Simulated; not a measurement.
**Mn3GaC: a one-atom displacement scan**

This session takes Mn3GaC and sets out to measure how stiffly atom 5 (C) is held and map the energy as atom 5 (C) is pushed off its site.

Computed with an electronic-structure code (DFT PBE, scalar-relativistic, plane waves, PAW, unless a step's input says otherwise).

3 further runs of the same task are left out: 1 that didn't finish, 2 set aside as unsound or not needed.

### Step 1. Starting point

Symmetry: Pm-3m, No. 221, cubic system. The conventional cell has a = 3.806 Å, b = 3.806 Å, c = 3.806 Å, α = 90.00°, β = 90.00°, γ = 90.00°. Around Mn (site symmetry 4/mmm) lie 2 C at 1.90 Å. Ga (site symmetry m-3m) is surrounded by 12 Mn at 2.69 Å. Around C (site symmetry m-3m) lie 6 Mn at 1.90 Å.

As a file:

```cif
data_structure
_symmetry_space_group_name_H-M 'P 1'
_symmetry_Int_Tables_number 1
_cell_length_a 3.8060
_cell_length_b 3.8060
_cell_length_c 3.8060
_cell_angle_alpha 90.000
_cell_angle_beta 90.000
_cell_angle_gamma 90.000
_cell_volume 55.13
loop_
_atom_site_label
_atom_site_type_symbol
_atom_site_fract_x
_atom_site_fract_y
_atom_site_fract_z
_atom_site_occupancy
Mn1 Mn 0.00000 0.50000 0.50000 1
Mn2 Mn 0.50000 0.00000 0.50000 1
Mn3 Mn 0.50000 0.50000 0.00000 1
Ga1 Ga 0.00000 0.00000 0.00000 1
C1 C 0.50000 0.50000 0.50000 1
```

It is the result of an earlier relaxation at this level (volume 11.03 Å³/atom; gap on the mesh: none (metal), site moments up to 1.2 μB).

### Step 2. The reference: the undisturbed cell on the scan's mesh

input.yaml reads:

```yaml
crystal:
  lattice:
    - [3.80604428, 0.0, 0.0]
    - [0.0, 3.80604428, 0.0]
    - [0.0, 0.0, 3.80604428]
  atoms:
    - { symbol: Mn, position: [0.0, 0.5, 0.5], spin: 1.34 }
    - { symbol: Mn, position: [0.5, 0.0, 0.5], spin: 1.34 }
    - { symbol: Mn, position: [0.5, 0.5, 0.0], spin: 1.34 }
    - { symbol: Ga, position: [0.0, 0.0, 0.0] }
    - { symbol: C, position: [0.5, 0.5, 0.5], spin: -0.12 }
basis:
  ecutwfc: 420
kpoints:
  mp_grid: { grid: [12, 12, 12] }
hamiltonian:
  xc: pbe
scf:
  occupations: { method: gaussian, width: 0.15 }
output:
  forces: true
  stress: true
  eigenvalues: true
  populations: true
magnetization:
  spin_polarized: true
```

Started as:

```console
$ dft run input.yaml --threads 1 --pin off --max-ram 2560MiB --backend cpu --events-out ev --progress --plain --runs-dir out
```

Standard output, cut to the lines that bear on the results:

```text
Warning: RAYON_NUM_THREADS=1 ignored (pool sized by the plan → 1); use --threads N
[...]
Pseudopotentials: kind: paw
Pseudopotential: Mn, paw, valence charge 15, recommended cutoff 420 eV (normal), Mn.paw
Pseudopotential: Ga, paw, valence charge 13, recommended cutoff 420 eV (normal), Ga.paw
Pseudopotential: C, paw, valence charge 4, recommended cutoff 420 eV (normal), C.paw
Functional definition: PBE
[...]
Crystal: 5 atoms, lattice volume = 55.134 Å³
Basis set: ecut = 420 eV, 1045 PW (Γ), exchange–correlation on 54×54×54 points (8 copies of the dense FFT grid, shifted against one another)
Bands: 40, of which v1, the nominal top of the filled ones, is band 31 counted from 1 (30 counted from 0)
Symmetry: 48 space group operations
Space group: Pm-3m (ITA 221), of the structure as read, at distance tolerance 3.8e-5 Å
Magnetic group: BNS 221.92 (UNI 1594), of the structure as read, at distance tolerance 3.8e-5 Å
k-points: 84 of 1728
[...]
Starting moments: Σ|m| = 4.14 μB on 4 of 5 sites
[...]
SCF iter   1: F=—  HF=-15721.148468 eV  |F-HF|=—  |Δ(HF+E_count)|=         —  Δρ=4.06e-2 (↑4.06e-2 ↓3.61e-2)  dr2=1.82e0  dr2_m=2.69e-1  M=3.633 μB ∫|m|=3.917 μB  β_m=0.30  ethr=2.91e-3  ⟨swp⟩=1.0  Hψ=29589  notcnv=0
[...]
spin=Collinear: Kerker preconditioning applied to the charge; magnetization (m = ρ↑ − ρ↓) channel mixes plain (no charge-response kernel on spin).
[...]
SCF iter  12: F=-15731.083633 eV  HF=-15731.083633 eV  |F-HF|=3.68e-8  |Δ(HF+E_count)|=   4.36e-8  Δρ=7.04e-6 (↑7.04e-6 ↓2.88e-6)  dr2=4.38e-8  dr2_m=2.53e-9  M=4.052 μB ∫|m|=4.559 μB  ethr=7.28e-11  ⟨swp⟩=7.8  Hψ=29363  notcnv=0
[...]
SCF converged after 12 iterations
Magnetization: 4.0519 μB (33.0260 up, 28.9740 down)
Absolute magnetization: 4.5518 μB (∫|ρ↑−ρ↓|, with the PAW one-centre terms)
Spin contamination: 0.0578 ħ² per cell (⟨S²⟩ above its minimum at these occupations)
Per-site moments (μB) at R_I (Å): [(1.2223868661112696, 0.7849966327500001), (1.2223868661112685, 0.7849966327500001), (1.2223868661112682, 0.7849966327500001), (-0.07666400571891988, 1.110152884452262), (-0.10618889169168588, 0.7849966327500001)]
Free energy (F): -15731.083633 eV
[...]
E sigma→0 (E₀):  -15731.063393 eV
Entropy (-TS):   -0.040480 eV (-8.096 meV/atom)
Fermi energy:    16.670191 eV
[...]
--- Forces (eV/Å), atoms counted from 1 ---
  atom   1  Mn     0.00000000    -0.00000000    -0.00000000
  atom   2  Mn     0.00000000    -0.00000000     0.00000000
  atom   3  Mn     0.00000000    -0.00000000    -0.00000000
  atom   4  Ga    -0.00000000     0.00000000    -0.00000000
  atom   5  C      0.00000000     0.00000000     0.00000000
[...]
--- Stress (GPa, compression-positive) ---
        0.106595      -0.000000      -0.000000
       -0.000000       0.106595       0.000000
        0.000000       0.000000       0.106595
  P = ⅓ Tr σ = 0.1066 GPa (1.066 kbar)
--- Band table (eV; the first three rows and the last of 168) ---
[...]
--- Löwdin populations: 5 sites ---
  site symbol       q [e]    m [muB]
     0     Mn     14.4119     1.4776
     1     Mn     14.4119     1.4776
     2     Mn     14.4119     1.4776
     3     Ga     13.7378    -0.2089
     4      C      4.7037    -0.1692
  spilling = 0.005207 (of n_electrons = 62.000000)
```

Run time: 35 s. Hardware: 1 thread of Arm Neoverse V2, shared host; peak memory 0.58 GiB.

By site:

```tsv
atom	moment in the atom's sphere (μB)	Löwdin electrons
Mn1	1.22	14.41
Mn2	1.22	14.41
Mn3	1.22	14.41
Ga4	-0.08	13.74
C5	-0.11	4.70
```

The Löwdin counts miss 0.32 of the 62 electrons, which the atomic orbitals do not span, so they are no charges.

The reference gives a free energy of -15731.0836 eV, pressure 0.11 GPa, largest force 0.000 eV/Å and gap on the mesh none (metal).

### Step 3. A further run, with the input changed

input.yaml reads:

```yaml
crystal:
  lattice:
    - [3.80604428, 0.0, 0.0]
    - [0.0, 3.80604428, 0.0]
    - [0.0, 0.0, 3.80604428]
  atoms:
    - { symbol: Mn, position: [0.0, 0.5, 0.5], spin: 0.2 }
    - { symbol: Mn, position: [0.5, 0.0, 0.5], spin: 0.2 }
    - { symbol: Mn, position: [0.5, 0.5, 0.0], spin: 0.2 }
    - { symbol: Ga, position: [0.0, 0.0, 0.0], spin: 0.2 }
    - { symbol: C, position: [0.5, 0.5, 0.5], spin: 0.2 }
basis:
  ecutwfc: 420
  ecutrho_ratio: 6
kpoints:
  mp_grid: { grid: [12, 12, 12] }
hamiltonian:
  xc: pbe
scf:
  occupations: { method: gaussian, width: 0.15 }
  convergence: { dr2_threshold: 0.0001 }
output:
  forces: true
  eigenvalues: true
  stress: true
magnetization:
  spin_polarized: true
```

Started as:

```console
$ dft run input.yaml --threads 1 --pin off --max-ram 2560MiB --backend cpu --events-out ev --progress --plain --runs-dir out
```

Standard output, cut to the lines that bear on the results:

```text
Warning: scf.convergence.dr2_threshold = 1e-4 eV is looser than this run's default, which is 1e-7 eV or tighter. The error in the forces grows as the threshold's square root, so leave the key out unless less accurate forces are enough
Warning: output.stress: scf.convergence.dr2_threshold = 1e-4 eV is looser than the 5e-10 eV advised for a printed stress (1e-10 eV for each atom of the cell: 5). What an SCF threshold leaves in a stress goes as its square root, and in the free energy as the threshold itself, and one [...]
Warning: RAYON_NUM_THREADS=1 ignored (pool sized by the plan → 1); use --threads N
[...]
[... 5 set-up lines as earlier in the session ...]
[...]
Crystal: 5 atoms, lattice volume = 55.134 Å³
Basis set: ecut = 420 eV, 1045 PW (Γ), exchange–correlation on 64×64×64 points (8 copies of the dense FFT grid, shifted against one another)
[...]
SCF converged after 9 iterations
Magnetization: 4.0513 μB (33.0257 up, 28.9743 down)
Absolute magnetization: 4.5497 μB (∫|ρ↑−ρ↓|, with the PAW one-centre terms)
Spin contamination: 0.0577 ħ² per cell (⟨S²⟩ above its minimum at these occupations)
Per-site moments (μB) at R_I (Å): [(1.2221782230088114, 0.7849966327500001), (1.2221782230088103, 0.7849966327500001), (1.2221782230088112, 0.7849966327500001), (-0.07663903547527005, 1.110152884452262), (-0.1061322444964206, 0.7849966327500001)]
Free energy (F): -15731.083634 eV
[...]
E sigma→0 (E₀):  -15731.063395 eV
Entropy (-TS):   -0.040477 eV (-8.095 meV/atom)
Fermi energy:    16.669595 eV
[...]
--- Forces (eV/Å), atoms counted from 1 ---
  atom   1  Mn     0.00000000     0.00000000     0.00000000
  atom   2  Mn    -0.00000000    -0.00000000    -0.00000000
  atom   3  Mn     0.00000000    -0.00000000    -0.00000000
  atom   4  Ga    -0.00000000    -0.00000000     0.00000000
  atom   5  C      0.00000000     0.00000000     0.00000000
[...]
--- Stress (GPa, compression-positive) ---
        0.110718       0.000000       0.000000
        0.000000       0.110718       0.000000
        0.000000       0.000000       0.110718
  P = ⅓ Tr σ = 0.1107 GPa (1.107 kbar)
--- Band table (eV; the first three rows and the last of 168) ---
[...]
```

Run time: 29 s. Hardware: 1 thread of Arm Neoverse V2, shared host; peak memory 0.59 GiB.

### Step 4. A look at that input

The program finished normally, with warnings (force scf threshold loose, seeded moment not kept, stress scf threshold loose). Its log warns: «scf.convergence.dr2_threshold = 1e-4 eV is looser than this run's default, which is 1e-7 eV or tighter. The error in the forces grows as the threshold's square root ...»

In the input, scf.convergence.dr2_threshold is 0.0001. The tolerance lets an unconverged density pass as converged.

The way back: delete scf.convergence.dr2_threshold (the default then holds).

```tsv
run	ending	energy change	pressure (GPa)	gap (eV)	abs. moment (μB)	force (eV/Å)	cycles	time
step 2	converged	0	0.1	0.00	4.55	0.00	12	35 s
altered	converged	0.0 meV/atom	0.1	0.00	4.55	0.00	9	29 s
```

Changing the spin start, numerical grids and convergence setting hardly moves the energy: 0.0 meV/atom.

### Step 5. Next: a one-atom displacement scan

Atom 5 (C) is moved by x along the Cartesian unit vector (1.000, 0.000, 0.000); the cell and all other atoms stay fixed. Forces below are components along that vector, summed over the moved atoms. In a periodic cell its images move with it.

### Step 6. At x = -0.600 Å

Edit input.yaml of step 2 so:

```diff
@@ -10,3 +10,3 @@
     - { symbol: Ga, position: [0.0, 0.0, 0.0] }
-    - { symbol: C, position: [0.5, 0.5, 0.5], spin: -0.12 }
+    - { symbol: C, position: [0.3423560117, 0.5, 0.5], spin: -0.12 }
 basis:
```

Started as:

```console
$ dft run input.yaml --threads 1 --pin off --max-ram 2560MiB --backend cpu --events-out ev --progress --plain --runs-dir out
```

Standard output, cut to the lines that bear on the results:

```text
Warning: RAYON_NUM_THREADS=1 ignored (pool sized by the plan → 1); use --threads N
[...]
[... 5 set-up lines as earlier in the session ...]
[...]
Crystal: 5 atoms, lattice volume = 55.134 Å³
Basis set: ecut = 420 eV, 1045 PW (Γ), exchange–correlation on 54×54×54 points (8 copies of the dense FFT grid, shifted against one another)
Bands: 40, of which v1, the nominal top of the filled ones, is band 31 counted from 1 (30 counted from 0)
Symmetry: 8 space group operations
Space group: P4mm (ITA 99), of the structure as read, at distance tolerance 3.8e-5 Å
Magnetic group: BNS 99.163 (UNI 823), of the structure as read, at distance tolerance 3.8e-5 Å
[...]
Free energy (F): -15725.477482 eV
[...]
E sigma→0 (E₀):  -15725.453964 eV
Entropy (-TS):   -0.047036 eV (-9.407 meV/atom)
Fermi energy:    16.849060 eV
[...]
--- Forces (eV/Å), atoms counted from 1 ---
  atom   1  Mn   -29.11743113     0.00000000     0.00000000
  atom   2  Mn     0.36853814     0.00000000     0.00000000
  atom   3  Mn     0.36853814     0.00000000     0.00000000
  atom   4  Ga    -0.76687624     0.00000000     0.00000000
  atom   5  C     29.14729186    -0.00000000     0.00000000
[...]
--- Stress (GPa, compression-positive) ---
      107.610611      -0.000000       0.000000
       -0.000000       2.660371       0.000000
        0.000000       0.000000       2.660371
  P = ⅓ Tr σ = 37.6438 GPa (376.438 kbar)
--- Band table (eV; the first three rows and the last of 392) ---
[...]
--- Löwdin populations: 5 sites ---
  site symbol       q [e]    m [muB]
     0     Mn     14.6801     0.9202
     1     Mn     14.4074     2.3376
     2     Mn     14.4074     2.3376
     3     Ga     13.7944    -0.2719
     4      C      4.3717    -0.1351
  spilling = 0.005469 (of n_electrons = 62.000000)
```

It took 3 min on 1 thread of Arm Neoverse V2, shared host; peak memory 0.87 GiB.

Per atom:

```tsv
atom	moment in the atom's sphere (μB)	Löwdin electrons
Mn1	0.55	14.68
Mn2	1.98	14.41
Mn3	1.98	14.41
Ga4	-0.10	13.79
C5	-0.05	4.37
```

The Löwdin counts miss 0.34 of the 62 electrons, which the atomic orbitals do not span, so they are no charges.

### Step 7. Point x = 0.400 Å

Edit input.yaml of step 6 so:

```diff
@@ -10,3 +10,3 @@
     - { symbol: Ga, position: [0.0, 0.0, 0.0] }
-    - { symbol: C, position: [0.3423560117, 0.5, 0.5], spin: -0.12 }
+    - { symbol: C, position: [0.6050959922, 0.5, 0.5], spin: -0.12 }
 basis:
```

Started as:

```console
$ dft run input.yaml --threads 1 --pin off --max-ram 2560MiB --backend cpu --events-out ev --progress --plain --runs-dir out
```

Standard output, cut to the lines that bear on the results:

```text
Warning: RAYON_NUM_THREADS=1 ignored (pool sized by the plan → 1); use --threads N
[...]
[... 5 set-up lines as earlier in the session ...]
[...]
Crystal: 5 atoms, lattice volume = 55.134 Å³
Basis set: ecut = 420 eV, 1045 PW (Γ), exchange–correlation on 54×54×54 points (8 copies of the dense FFT grid, shifted against one another)
Bands: 40, of which v1, the nominal top of the filled ones, is band 31 counted from 1 (30 counted from 0)
[... 2 set-up lines as earlier in the session ...]
Magnetic group: BNS 99.163 (UNI 823), of the structure as read, at distance tolerance 3.8e-5 Å
[...]
Free energy (F): -15729.289580 eV
[...]
E sigma→0 (E₀):  -15729.266432 eV
Entropy (-TS):   -0.046296 eV (-9.259 meV/atom)
Fermi energy:    16.680553 eV
[...]
--- Forces (eV/Å), atoms counted from 1 ---
  atom   1  Mn    11.24372554    -0.00000000     0.00000000
  atom   2  Mn    -0.20514601    -0.00000000     0.00000000
  atom   3  Mn    -0.20514601    -0.00000000     0.00000000
  atom   4  Ga     0.52614518    -0.00000000     0.00000000
  atom   5  C    -11.35957196     0.00000000     0.00000000
[...]
--- Stress (GPa, compression-positive) ---
       41.092910      -0.000000       0.000000
       -0.000000      -1.499421       0.000000
        0.000000       0.000000      -1.499421
  P = ⅓ Tr σ = 12.6980 GPa (126.980 kbar)
--- Band table (eV; the first three rows and the last of 392) ---
[...]
--- Löwdin populations: 5 sites ---
  site symbol       q [e]    m [muB]
     0     Mn     14.5294     1.0767
     1     Mn     14.4206     1.6803
     2     Mn     14.4206     1.6803
     3     Ga     13.7570    -0.2115
     4      C      4.5441    -0.1353
  spilling = 0.005295 (of n_electrons = 62.000000)
```

Run time: 2.6 min. Hardware: 1 thread of Arm Neoverse V2, shared host; peak memory 0.86 GiB.

### Step 8. Point x = -0.200 Å

Edit input.yaml of step 7 so:

```diff
@@ -10,3 +10,3 @@
     - { symbol: Ga, position: [0.0, 0.0, 0.0] }
-    - { symbol: C, position: [0.6050959922, 0.5, 0.5], spin: -0.12 }
+    - { symbol: C, position: [0.4474520039, 0.5, 0.5], spin: -0.12 }
 basis:
```

Started as:

```console
$ dft run input.yaml --threads 1 --pin off --max-ram 2560MiB --backend cpu --events-out ev --progress --plain --runs-dir out
```

Standard output, cut to the lines that bear on the results:

```text
Warning: RAYON_NUM_THREADS=1 ignored (pool sized by the plan → 1); use --threads N
[...]
[... 5 set-up lines as earlier in the session ...]
[...]
Crystal: 5 atoms, lattice volume = 55.134 Å³
Basis set: ecut = 420 eV, 1045 PW (Γ), exchange–correlation on 54×54×54 points (8 copies of the dense FFT grid, shifted against one another)
Bands: 40, of which v1, the nominal top of the filled ones, is band 31 counted from 1 (30 counted from 0)
[... 2 set-up lines as earlier in the session ...]
Magnetic group: BNS 99.163 (UNI 823), of the structure as read, at distance tolerance 3.8e-5 Å
[...]
Free energy (F): -15730.702839 eV
[...]
E sigma→0 (E₀):  -15730.681755 eV
Entropy (-TS):   -0.042170 eV (-8.434 meV/atom)
Fermi energy:    16.652670 eV
[...]
--- Forces (eV/Å), atoms counted from 1 ---
  atom   1  Mn    -3.96553060     0.00000000     0.00000000
  atom   2  Mn     0.12806290     0.00000000     0.00000000
  atom   3  Mn     0.12806290     0.00000000     0.00000000
  atom   4  Ga    -0.25565772     0.00000000     0.00000000
  atom   5  C      3.96505702    -0.00000000     0.00000000
[...]
--- Stress (GPa, compression-positive) ---
        8.754049      -0.000000       0.000000
       -0.000000      -0.226976       0.000000
        0.000000       0.000000      -0.226976
  P = ⅓ Tr σ = 2.7667 GPa (27.667 kbar)
--- Band table (eV; the first three rows and the last of 392) ---
[...]
--- Löwdin populations: 5 sites ---
  site symbol       q [e]    m [muB]
     0     Mn     14.4441     1.3244
     1     Mn     14.4144     1.5184
     2     Mn     14.4144     1.5184
     3     Ga     13.7400    -0.2027
     4      C      4.6640    -0.1577
  spilling = 0.005212 (of n_electrons = 62.000000)
```

Run time: 2.5 min. Hardware: 1 thread of Arm Neoverse V2, shared host; peak memory 0.87 GiB.

### Step 9. The scan collected

Collected from the runs (energy zero: the undisturbed cell):

```tsv
x (Å)	ΔE (meV/cell)	force on the moved atoms (eV/Å)	pressure (GPa)	moment (μB/cell)
-0.600	5606.2	29.147	37.6	5.19
-0.200	380.8	3.965	2.8	4.00
0.000	0.0	0.000	0.1	4.05
0.400	1794.1	-11.360	12.7	4.09
```

### Step 10. Next: a one-atom displacement scan

Atom 5 (C) is moved by x along the Cartesian unit vector (-1.000, 0.000, 0.000); the cell and all other atoms stay fixed. Forces below are components along that vector, summed over the moved atoms. In a periodic cell its images move with it.

(Part 1 of 2 ends here.)
